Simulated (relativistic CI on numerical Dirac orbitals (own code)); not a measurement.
# Fe VII (Fe⁶⁺): levels and lines

The task is the spectrum of Fe⁶⁺: levels, purity of their labels, lifetimes and lines; further runs change one setting each.

The numbers are computed with relativistic CI on numerical Dirac orbitals (own code) version 4 (Dirac-Coulomb-Breit CI, KLI orbitals optimised for each configuration, model QED (radiative potential, 1s self-energy scaled to tabulated hydrogen-like ionisation energies)), except any that are marked as measured or tabulated.

## 1. The atom as given

| Item | Value |
| --- | --- |
| ion | Fe⁶⁺ (Fe VII) |
| nuclear charge | 26 |
| electrons | 20 |
| isotope | A = 56 |
| first configuration typed | [Ar] 3d2 |

Outer shells as boxes (Hund's rule):

first configuration typed
```
[Ar] core
3d [↑ ][↑ ][  ][  ][  ]
```

## 2. Base run

Input settings:

```ini
atom Fe  Z=26  charge=6  electrons=20
nucleus A=56  rms_radius_fm=3.7377
hamiltonian dirac-coulomb  breit=on  qed=on  c_scale=1
orbitals kli  potential=per-configuration
slater_scale 1
correlation none
mixing on
configurations
  [Ar] 3d2
  [Ne] 3s2 3p5 3d3
  [Ar] 3d 4s
  [Ar] 3d 4p
  [Ne] 3s 3p6 3d3
  [Ar] 3d 4d
  [Ar] 3d 5s
  [Ar] 3d 4f
  [Ar] 3d 5p
  [Ar] 3d 5d
  [Ar] 4s2
  [Ar] 3d 5f
  [Ar] 3d 5g
  [Ne] 3s2 3p5 3d2 4s
  [Ne] 3p6 3d4
  [Ne] 3p5 3d5
end
```

Started as:

```console
> python run_levels.py task.json out
```

task.json lists these runs, among others, and the program works through them in turn.

## 4. Slater integrals scaled by 0.9

Changes to the settings of step 2:

```diff
@@ -4,3 +4,3 @@
 orbitals kli  potential=per-configuration
-slater_scale 1
+slater_scale 0.9
 correlation none
```

## 5. Without QED terms

Changes to the settings of step 4:

```diff
@@ -2,5 +2,5 @@
 nucleus A=56  rms_radius_fm=3.7377
-hamiltonian dirac-coulomb  breit=on  qed=on  c_scale=1
+hamiltonian dirac-coulomb  breit=on  qed=off  c_scale=1
 orbitals kli  potential=per-configuration
-slater_scale 0.9
+slater_scale 1
 correlation none
```

## 6. Without configuration mixing

Changes to the settings of step 5:

```diff
@@ -2,3 +2,3 @@
 nucleus A=56  rms_radius_fm=3.7377
-hamiltonian dirac-coulomb  breit=on  qed=off  c_scale=1
+hamiltonian dirac-coulomb  breit=on  qed=on  c_scale=1
 orbitals kli  potential=per-configuration
@@ -6,3 +6,3 @@
 correlation none
-mixing on
+mixing off
 configurations
```

(Steps that only read results are left out.)

What does the calculation give? Wanted: lowest level; first excitation; lowest level of the other parity; fastest E1 line; ionisation energy; mean error of paired levels.

The runs gave:

| run | time | mean size of shift, levels followed (cm⁻¹) | lowest level | ionisation energy (eV) | mean error to measured (cm⁻¹) |
| --- | --- | --- | --- | --- | --- |
| main run | 0.72 s | 0 | 3d2 3F2 | 124.10 | 5872 |
| Slater integrals scaled by 0.9 | 0.69 s | 2083 | 3d2 3F2 | 123.92 | - |
| without QED terms | 0.5 s | 54.4 | 3d2 3F2 | 124.10 | 5827 |
| without configuration mixing | 0.68 s | 1248 | 3d2 3F2 | - | - |

The measured ionisation energy (NIST) is 124.967 eV.

| quantity | value |
| --- | --- |
| lowest level | 3d2 3F2 |
| first excitation | 3d2 3F3, 1012.1 cm⁻¹ |
| lowest level of the other parity | 3p5 3d3 5S°2, 384620 cm⁻¹ |
| levels in the model | 624 |
| fastest E1 line (by rate) to the lowest level among the lowest 200 of 624 levels | 15.77 nm, from 3p5 3d3 3D°1 (vi) |
| ionisation energy | 124.10 eV |
| ionisation energy, measured (NIST) | 124.967 eV |
| mean error of paired levels | 5872 cm⁻¹ over 37 |

**Reading.** 3d2 3F2 comes out lowest; its LS label holds 100 % and its jj label 71 %; over the low levels the means are 98 and 72 %, so LS coupling describes them better. Against the measured ionisation energy the result lies 0.69 % low. The largest mover is «Slater integrals scaled by 0.9» (2083 cm⁻¹ on average). No change brings the levels clearly nearer the measured ones. Lifetimes count radiative decay inside the model alone.

**Sources of the measured values.**

From NIST: ionisation energy of Fe⁶⁺ 124.967 eV.

Run times: 4 timed runs behind this needed 0.5 to 0.72 s of wall time each, on one thread of Intel Xeon 6975P-C (Granite Rapids). The hosts were shared, so the times are rough.
